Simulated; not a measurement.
# MnNiO3: further runs on the relaxed cell, part 2 of 3

This session takes MnNiO3 and sets out to see whether it has a gap, which orbitals make up the states near it and how charge is shared, locate the band edges and the effective masses and compare with the cell as listed.

DFT PBEsol, scalar-relativistic, plane waves, PAW. The steps go on from the part before.

**3. Band edges anywhere in the zone**

input.yaml

```yaml
crystal:
  lattice:
    - [2.4176361322, 1.3958228718, 4.4484642746]
    - [-2.4176361322, 1.3958228718, 4.4484642746]
    - [0.0, -2.7916457435, 4.4484642746]
  atoms:
    - { symbol: Mn, position: [0.153409861, 0.153409861, 0.153409861], spin: 2.36 }
    - { symbol: Mn, position: [0.846590139, 0.846590139, 0.846590139], spin: 2.36 }
    - { symbol: Ni, position: [0.3534843981, 0.3534843981, 0.3534843981], spin: -1.4 }
    - { symbol: Ni, position: [0.6465156019, 0.6465156019, 0.6465156019], spin: -1.4 }
    - { symbol: O, position: [0.2327863269, 0.9459570328, 0.5595996922] }
    - { symbol: O, position: [0.5595996922, 0.2327863269, 0.9459570328] }
    - { symbol: O, position: [0.9459570328, 0.5595996922, 0.2327863269] }
    - { symbol: O, position: [0.7672136731, 0.0540429672, 0.4404003078] }
    - { symbol: O, position: [0.0540429672, 0.4404003078, 0.7672136731] }
    - { symbol: O, position: [0.4404003078, 0.7672136731, 0.0540429672] }
basis:
  ecutwfc: 420
kpoints:
  mp_grid: { grid: [12, 12, 12] }
  band_path: { path: [VBM, CBM], npoints: 2 }
hamiltonian:
  xc: pbesol
scf:
  occupations: { method: gaussian, width: 0.01 }
output:
  forces: false
  stress: false
  eigenvalues: true
  populations: true
magnetization:
  spin_polarized: true
checkpoint:
  read: start.run
  write: ck
  compress: false
  write_wavefunctions: false
  write_every: 100000
```

The run is started by

```console
> dft run input.yaml --threads 2 --pin off --max-ram 5120MiB --backend cpu --events-out ev --progress --plain --runs-dir out
```

Log (excerpt; [...] marks lines left out):

```text
[...]
SCF converged after 2 iterations
Magnetization: 2.0000 μB (52.0000 up, 50.0000 down)
Absolute magnetization: 8.2131 μB (∫|ρ↑−ρ↓|, with the PAW one-centre terms)
Spin contamination: 2.9336 ħ² per cell (⟨S²⟩ above its minimum at these occupations)
[...]
Free energy (F): -22711.207854 eV
[...]
E sigma→0 (E₀):  -22711.207854 eV
Fermi energy:    12.830077 eV
[...]
--- Band table (eV; the first three rows and the last of 588) ---
[...]
--- Löwdin populations: 10 sites ---
  site symbol       q [e]    m [muB]
     0     Mn     13.7715     2.4588
     1     Mn     13.7715     2.4588
     2     Ni     16.8855    -1.2330
     3     Ni     16.8855    -1.2330
     4      O      6.7112    -0.0815
     5      O      6.7112    -0.0815
     6      O      6.7112    -0.0815
     7      O      6.7112    -0.0815
     8      O      6.7112    -0.0815
     9      O      6.7112    -0.0815
  spilling = 0.004105 (of n_electrons = 102.000000)
```

Wall time 63 s (2 threads of AMD EPYC 9R45 (Zen 5), shared host); peak memory 2.2 GiB.

**4. Eigenvalues a small step from each edge**

Edit input.yaml of step 3 so:

```diff
@@ -20,3 +20,2 @@
   mp_grid: { grid: [12, 12, 12] }
-  band_path: { path: [VBM, CBM], npoints: 2 }
 hamiltonian:
@@ -30,2 +29,35 @@
   populations: true
+  eigenstates:
+    kpoints:
+      - [0.192708, 0.244792, -0.322917]
+      - [0.200403575, 0.237096425, -0.322917]
+      - [0.185012425, 0.252487575, -0.322917]
+      - [0.197151042, 0.249235042, -0.331803084]
+      - [0.188264958, 0.240348958, -0.314030916]
+      - [0.206867902, 0.258951902, -0.308757098]
+      - [0.178548098, 0.230632098, -0.337076902]
+      - [0.201291298, 0.242492112, -0.329200411]
+      - [0.184124702, 0.247091888, -0.316633589]
+      - [0.208162156, 0.249362969, -0.312904438]
+      - [0.177253844, 0.240221031, -0.332929562]
+      - [0.205862268, 0.257946268, -0.319187848]
+      - [0.179553732, 0.231637732, -0.326646152]
+      - [0.207891457, 0.251089372, -0.31987216]
+      - [0.177524543, 0.238494628, -0.32596184]
+      - [0.0, 0.5, 0.5]
+      - [0.007695575, 0.492304425, 0.5]
+      - [-0.007695575, 0.507695575, 0.5]
+      - [0.004443042, 0.504443042, 0.491113916]
+      - [-0.004443042, 0.495556958, 0.508886084]
+      - [0.014159902, 0.514159902, 0.514159902]
+      - [-0.014159902, 0.485840098, 0.485840098]
+      - [0.008583298, 0.497700112, 0.493716589]
+      - [-0.008583298, 0.502299888, 0.506283411]
+      - [0.015454156, 0.504570969, 0.510012562]
+      - [-0.015454156, 0.495429031, 0.489987438]
+      - [0.013154268, 0.513154268, 0.503729152]
+      - [-0.013154268, 0.486845732, 0.496270848]
+      - [0.015183457, 0.506297372, 0.50304484]
+      - [-0.015183457, 0.493702628, 0.49695516]
+    e_range: [-2.272461, 2.272461]
 magnetization:
```

The run is started by

```console
> dft run input.yaml --threads 2 --pin off --max-ram 5120MiB --backend cpu --events-out ev --progress --plain --runs-dir out
```

Log (excerpt; [...] marks lines left out):

```text
Warning: checkpoint.read: basis.xc_grid differs: saved 2, current 1 (points along each axis for each point of the dense box; where the key is left out runs that use forces, runs that use the stress, dielectric runs by a finite field, finite-displacement phonons, runs of [...]
Warning: RAYON_NUM_THREADS=2 ignored (pool sized by the plan → 2); use --threads N
[...]
[... 3 set-up lines as earlier in the session ...]
[...]
Free energy (F): -22711.207854 eV
[...]
E sigma→0 (E₀):  -22711.207854 eV
Fermi energy:    12.830077 eV
[...]
--- Band table (eV; the first three rows and the last of 588) ---
[...]
--- Löwdin populations: 10 sites ---
  site symbol       q [e]    m [muB]
     0     Mn     13.7715     2.4588
     1     Mn     13.7715     2.4588
     2     Ni     16.8855    -1.2330
     3     Ni     16.8855    -1.2330
     4      O      6.7112    -0.0815
     5      O      6.7112    -0.0815
     6      O      6.7112    -0.0815
     7      O      6.7112    -0.0815
     8      O      6.7112    -0.0815
     9      O      6.7112    -0.0815
  spilling = 0.004105 (of n_electrons = 102.000000)
```

It took 42 s on 2 threads of AMD EPYC 9R45 (Zen 5), shared host; peak memory 2.1 GiB.

The search puts the valence top at k = (0.193, 0.245, -0.323) and the conduction bottom at (0.000, 0.500, 0.500), 0.77 eV apart.

Curvature masses (electron masses; step 0.02 1/Å; n/a where the band is flat or the point is no extremum):

```csv
carrier,band,x,y,z,[110],[101],[011],[111]
hole,50 dn,1.21,1.41,1.30,1.23,1.54,1.70,1.66
electron,53 up,2.42,5.36,2.26,2.91,1.59,2.82,1.86
```

**5. The cell as listed, for comparison**

input.yaml

```yaml
crystal:
  lattice:
    - [2.4549767645, 1.4173814958, 4.5270045754]
    - [-2.4549767645, 1.4173814958, 4.5270045754]
    - [0.0, -2.8347629916, 4.5270045754]
  atoms:
    - { symbol: Mn, position: [0.15711607, 0.15711607, 0.15711607], spin: 2.36 }
    - { symbol: Mn, position: [0.84288393, 0.84288393, 0.84288393], spin: 2.36 }
    - { symbol: Ni, position: [0.35272129, 0.35272129, 0.35272129], spin: -1.4 }
    - { symbol: Ni, position: [0.64727871, 0.64727871, 0.64727871], spin: -1.4 }
    - { symbol: O, position: [0.22897412, 0.9459582, 0.5609324] }
    - { symbol: O, position: [0.5609324, 0.22897412, 0.9459582] }
    - { symbol: O, position: [0.9459582, 0.5609324, 0.22897412] }
    - { symbol: O, position: [0.77102588, 0.0540418, 0.4390676] }
    - { symbol: O, position: [0.0540418, 0.4390676, 0.77102588] }
    - { symbol: O, position: [0.4390676, 0.77102588, 0.0540418] }
basis:
  ecutwfc: 420
kpoints:
  mp_grid: { grid: [6, 6, 6] }
hamiltonian:
  xc: pbesol
scf:
  occupations: { method: gaussian, width: 0.01 }
output:
  forces: true
  stress: true
  eigenvalues: true
  populations: true
magnetization:
  spin_polarized: true
```

The run is started by

```console
> dft run input.yaml --threads 2 --pin off --max-ram 5120MiB --backend cpu --events-out ev --progress --plain --runs-dir out
```

Log:

```text
[... 47 lines left out ...]
SCF 1 converged in 14 iterations: F = -22711.041169 eV  dr2 = 2.93e-8
SCF converged after 14 iterations
Magnetization: 2.0000 μB (52.0000 up, 50.0000 down)
Absolute magnetization: 8.5869 μB (∫|ρ↑−ρ↓|, with the PAW one-centre terms)
Spin contamination: 3.1506 ħ² per cell (⟨S²⟩ above its minimum at these occupations)
Per-site moments (μB) at R_I (Å): [(2.248172912647242, 0.7816345693371579), (2.2481729126472443, 0.7816345693371582), (-1.3338788985934396, 0.8222441109459195), (-1.33387889859344, 0.8222441109459194), (-0.0800685488515411, 0.7816345693371584), (-0.08006854885154116, 0.7816345693371582), (-0.08006854885154123, 0.7816345693371582), (-0.08006854885154138, 0.781634569337158), (-0.08006854885154133, 0.7816345693371579), (-0.08006854885154148, 0.7816345693371579)]
Free energy (F): -22711.041169 eV
Harris-Foulkes:  -22711.041169 eV  (|F-HF|=2.78e-8)
Internal energy: -22711.041169 eV  (E = F + TS)
E sigma→0 (E₀):  -22711.041169 eV
Fermi energy:    11.824959 eV
--- Per-component energies (eV) ---
  E_band       = -1313.552873
  E_kinetic    = 2197.713606
  E_local      = -14211.610306  (includes V_loc(G=0)·N_el)
  E_nonlocal   = 2051.341848
  E_hartree    = 5774.589846
  E_xc         = -824.753394
  E_vxc        = -1060.673169  (∫ρ·V_xc dr)
  E_paw        = -6636.517448  (= ΣΔE_a)
  E_vpaw       = -1839.524821  (= ΣTr[D̂ρ^β])
  E_aug_tail   = 0.015495  (compensation charges beyond the density's cutoff)
  E_ewald      = -11062.766422
  E_core_change = 0.945606  (= ΣΔE_core)
  E_smearing   = -0.000000  (= −TS)
  E_closure    = -0.000000  (closes the sum)
  Σ components = -22711.041169   (vs F -22711.041169, Δ=0.00e0)
--- Forces (eV/Å), atoms counted from 1 ---
  atom   1  Mn     0.00000000    -0.00000000    -0.53382117
  atom   2  Mn    -0.00000000     0.00000000     0.53382117
  atom   3  Ni    -0.00000000     0.00000000     0.32205792
  atom   4  Ni     0.00000000    -0.00000000    -0.32205792
  atom   5  O      0.04857777     0.07962383     0.03093726
  atom   6  O     -0.09324515     0.00225767     0.03093726
  atom   7  O      0.04466738    -0.08188150     0.03093726
  atom   8  O     -0.04857777    -0.07962383    -0.03093726
  atom   9  O     -0.04466738     0.08188150    -0.03093726
  atom  10  O      0.09324515    -0.00225767    -0.03093726
  max |Σ_I F_I| component: 2.78e-17 eV/Å
--- Stress (GPa, compression-positive) ---
       -9.750089      -0.000002       0.000000
        0.000002      -9.750089      -0.000000
        0.000000      -0.000000      -7.553239
  P = ⅓ Tr σ = -9.0178 GPa (-90.178 kbar)
--- Band table (eV; the first three rows and the last of 80) ---
  k-point 0 ↑: bands = ["-90.4565", "-90.4543", "-69.7024", "-69.6877", "-51.0522", "-51.0500", "-51.0179", "-51.0179", "-51.0024", "-51.0024", "-38.5661", "-38.5661", "-38.5560", "-38.5341", "-38.4875", "-38.4875", "-8.2847", "-6.4610", "-6.4367", "-6.4367", "-6.3887", "-6.3887", "4.0111", "5.1063", "5.2203", "5.2203", "5.2276", "5.2276", "6.0570", "6.0570", "6.3856", "6.7026", "6.7026", "7.2330", "8.0559", "8.4828", "8.4828", "9.2157", "9.2210", "9.2210", "9.7267", "9.8016", "9.8016", "9.9724", "10.2718", "10.2718", "10.6428", "10.6428", "11.3766", "11.3766", "11.4015", "11.4108", "12.3987", "12.3987", "12.5976", "12.5976", "14.0105", "14.0105", "14.3635", "14.3635", "16.5150", "20.1215", "22.6357", "22.8256", "23.0548", "23.0548"]
  k-point 1 ↑: bands = ["-90.4564", "-90.4545", "-69.7015", "-69.6885", "-51.0521", "-51.0501", "-51.0182", "-51.0171", "-51.0032", "-51.0021", "-38.5678", "-38.5632", "-38.5536", "-38.5356", "-38.4913", "-38.4860", "-8.1666", "-6.5600", "-6.4779", "-6.4529", "-6.4087", "-6.3765", "4.1395", "4.8761", "5.0226", "5.2086", "5.3330", "5.4709", "6.1222", "6.1670", "6.2255", "6.6597", "6.8882", "7.6649", "7.8805", "8.4329", "8.4976", "8.7580", "8.9774", "9.2078", "9.6640", "9.8519", "9.9235", "9.9688", "10.2908", "10.3354", "10.7007", "10.7819", "11.2082", "11.3518", "11.3678", "11.4480", "12.4398", "12.4829", "12.6350", "12.7689", "13.8782", "13.9412", "14.1854", "14.2505", "17.0360", "20.5041", "21.9420", "22.3567", "22.5704", "23.1911"]
  k-point 2 ↑: bands = ["-90.4560", "-90.4548", "-69.6993", "-69.6908", "-51.0519", "-51.0505", "-51.0187", "-51.0150", "-51.0051", "-51.0016", "-38.5708", "-38.5572", "-38.5468", "-38.5394", "-38.5006", "-38.4830", "-7.8415", "-6.8851", "-6.5424", "-6.4858", "-6.4108", "-6.3713", "4.3393", "4.7355", "4.9668", "5.2070", "5.4429", "5.6352", "6.0201", "6.3417", "6.4534", "6.6600", "7.1252", "7.5594", "7.8956", "8.1269", "8.2284", "8.4434", "8.7747", "9.0954", "9.6071", "9.7367", "10.1069", "10.1978", "10.3494", "10.5675", "10.8561", "10.8991", "11.0433", "11.2535", "11.2750", "11.3668", "12.6356", "12.7053", "12.8351", "13.1028", "13.5189", "13.7104", "13.8293", "13.9809", "18.2362", "20.5503", "21.4079", "21.8120", "22.1684", "23.1707"]
  k-point 39 ↓: bands = ["-92.1814", "-92.1794", "-66.8454", "-66.8289", "-52.7470", "-52.7448", "-52.6902", "-52.6902", "-52.6761", "-52.6761", "-35.7999", "-35.7999", "-35.7488", "-35.7206", "-35.7089", "-35.7089", "-7.8105", "-7.2798", "-6.5340", "-6.5340", "-6.5129", "-6.5129", "5.2831", "5.4320", "5.4969", "5.4969", "5.5455", "5.5455", "6.1592", "6.1592", "6.3727", "6.4487", "6.6204", "6.6204", "7.9868", "8.3151", "8.3151", "8.4090", "8.4188", "8.4188", "9.9470", "9.9470", "10.1907", "10.1907", "10.1949", "10.2787", "10.9582", "10.9582", "11.1313", "11.1313", "12.7086", "12.8695", "12.8695", "12.9885", "13.3267", "13.3267", "14.5335", "14.5335", "14.9573", "14.9573", "18.7521", "19.1940", "22.1147", "23.1760", "23.3344", "23.3344"]
--- Löwdin populations: 10 sites ---
  site symbol       q [e]    m [muB]
     0     Mn     13.7395     2.5533
     1     Mn     13.7395     2.5533
     2     Ni     16.8856    -1.2968
     3     Ni     16.8856    -1.2968
     4      O      6.7210    -0.0925
     5      O      6.7210    -0.0925
     6      O      6.7210    -0.0925
     7      O      6.7210    -0.0925
     8      O      6.7210    -0.0925
     9      O      6.7210    -0.0925
  spilling = 0.004153 (of n_electrons = 102.000000)
```

It took 14 s on 2 threads of AMD EPYC 9R45 (Zen 5), shared host; peak memory 0.75 GiB.

Per atom:

```csv
atom,moment in the atom's sphere (μB),Löwdin electrons
Mn1,2.25,13.74
Mn2,2.25,13.74
Ni3,-1.33,16.89
Ni4,-1.33,16.89
O5,-0.08,6.72
O6,-0.08,6.72
O7,-0.08,6.72
O8,-0.08,6.72
O9,-0.08,6.72
O10,-0.08,6.72
```

The Löwdin counts miss 0.42 of the 102 electrons, which the atomic orbitals do not span, so they are no charges.

(Continued in part 3 of 3.)
